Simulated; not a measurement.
**GeH2O: a few dozen steps of dynamics**

Aim: follow GeH2O for 50 steps at constant energy (300 K) and see how far bonds stretch and how energy moves between motion and potential.

Computed with an electronic-structure code, Gaussian basis. Level: revPBE/def2-SVP.

### Step 1. Structure used throughout

An earlier PBE0-D4 in a triple-zeta def2 set relaxation fixed the geometry.

4 atoms, charge 0, spin multiplicity 1.

Atoms are counted from 1 here; the program's logs count them from 0.

Bond lengths: O1–Ge2 1.632 Å, Ge2–H3 1.542 Å, Ge2–H4 1.542 Å. Angles: O1–Ge2–H3 123.4°, O1–Ge2–H4 123.4°, H3–Ge2–H4 113.2°.

### Step 2. Dynamics

in.yaml

```yaml
crystal:
  periodic: [false, false, false]
  atoms:
    - {symbol: O, position_ang: [-0.058428, -0.962085, 1.337438]}
    - {symbol: Ge, position_ang: [-0.000738, -0.009289, 0.013493]}
    - {symbol: H, position_ang: [-1.135496, 0.067691, -1.027054]}
    - {symbol: H, position_ang: [1.194663, 0.903692, -0.323878]}
basis:
  gaussian: {orbitals: def2-SVP}
hamiltonian: {xc: {name: revPBE}}
md: {timestep: 2 fs, n_steps: 50, ensemble: nve, temperature: 300, initial_velocities: maxwell_boltzmann, seed: 337}
```

Launch:

```sh
dft run in.yaml --threads 4 --pin off --events-out ev --progress --plain --max-ram 10444MiB
```

The log of the run, shortened:

```text
Functional definition: revPBE
  name "revPBE"
  cite "Zhang & Yang, Phys. Rev. Lett. 80, 890 (1998) doi:10.1103/PhysRevLett.80.890"
  cite "Perdew, Burke & Ernzerhof, Phys. Rev. Lett. 77, 3865 (1996) doi:10.1103/PhysRevLett.77.3865"
[...]
610 factors; their error is unknown
[...]
mean field -58582.80068029 eV, -2152.8782161521 hartree, gradient 1.9e-5 eV, S^2 0.000000; 0 other end points of the search recorded, 0 dependent functions left out
[...]
reference -58582.80071477 eV, -2152.8782174193 hartree; 21, 21 occupied and 35, 35 virtual orbitals, 610 factors
md step     0: t =     0.00 fs  T =   300.0 K  F+E_penalty+E_count = -58582.80068029 eV  E_kin = 0.077556 eV  conserved = -58582.72312429 eV  (27 SCF iters)
[...]
md step    12: t =    24.00 fs  T =   186.4 K  F+E_penalty+E_count = -58582.76868725 eV  E_kin = 0.048183 eV  conserved = -58582.72050385 eV  (23 SCF iters)
[...]
md step    24: t =    48.00 fs  T =   374.1 K  F+E_penalty+E_count = -58582.82036202 eV  E_kin = 0.096708 eV  conserved = -58582.72365399 eV  (23 SCF iters)
[...]
md step    36: t =    72.00 fs  T =   287.5 K  F+E_penalty+E_count = -58582.79708321 eV  E_kin = 0.074331 eV  conserved = -58582.72275227 eV  (24 SCF iters)
[...]
md step    48: t =    96.00 fs  T =   213.2 K  F+E_penalty+E_count = -58582.77645253 eV  E_kin = 0.055116 eV  conserved = -58582.72133635 eV  (23 SCF iters)
[...]
md step    49: t =    98.00 fs  T =   226.9 K  F+E_penalty+E_count = -58582.78063790 eV  E_kin = 0.058657 eV  conserved = -58582.72198138 eV  (23 SCF iters)
[...]
md step    50: t =   100.00 fs  T =   143.5 K  F+E_penalty+E_count = -58582.75145187 eV  E_kin = 0.037106 eV  conserved = -58582.71434619 eV  (26 SCF iters)
Total energy: -58582.75148624 eV, -2152.8764083041 hartree
Atom 0 at    -0.059354    -0.986580     1.376699 Å, force     0.017287     0.560194    -0.880389 eV/Å
Atom 1 at     0.000526    -0.004312     0.004295 Å, force    -1.147419    -1.375581     1.229492 eV/Å
Atom 2 at    -1.160088     0.109680    -1.030270 Å, force    -0.044157    -0.057515    -0.034906 eV/Å
Atom 3 at     1.142900     0.891892    -0.281076 Å, force     1.174288     0.872901    -0.314197 eV/Å
Dipole moment:     0.045500     0.420131    -0.581374 e Å
```

Wall time 13 s (4 threads of Arm Neoverse V2, shared host).

### Step 3. Frames and traces

Every 4 steps, with energies from the start:

```
time (fs)  T (K)  potential (meV)  conserved (meV)  Ge2–H4 (Å)
      0.0    300              0.0             0.00       1.542
      8.0    222             23.1             2.90       1.605
     16.0    328             -7.5            -0.19       1.550
     24.0    186             32.0             2.62       1.596
     32.0    385            -22.6            -0.75       1.557
     40.0    185             32.0             2.32       1.591
     48.0    374            -19.7            -0.53       1.567
     56.0    223             21.3             1.39       1.582
     64.0    323             -5.6             0.24       1.573
     72.0    288              3.6             0.37       1.574
     80.0    280              5.8             0.78       1.582
     88.0    333             -8.6            -0.14       1.567
     96.0    213             24.2             1.79       1.590
```

Positions (Å) and forces (eV/Å) at 100.0 fs:

```xyz
4

O    -0.059   -0.987    1.377    0.017    0.560   -0.880
Ge    0.001   -0.004    0.004   -1.147   -1.376    1.229
H    -1.160    0.110   -1.030   -0.044   -0.058   -0.035
H     1.143    0.892   -0.281    1.174    0.873   -0.314
```

### Step 4. Results

| quantity | value |
| --- | --- |
| length | 50 steps of 2.0 fs |
| temperature, first and last frame | 300, 144 K |
| temperature, second half | mean 192 K, from 9 to 333 K |
| swing of the potential | 106 meV |
| largest change of the conserved energy | 8.90 meV |
| range of Ge2–H4 | 1.478 to 1.659 Å |

What this shows: The temperature starts at 300 K and ranges from 9 to 385 K; in so small a system it swings widely. The conserved energy moves by 8.90 meV, 8.4 % of the potential's swing: the step is long for the fastest motion. Ge2–H4 swings most, by 0.18 Å; no bond breaks. A run of 100 fs gives no averages.
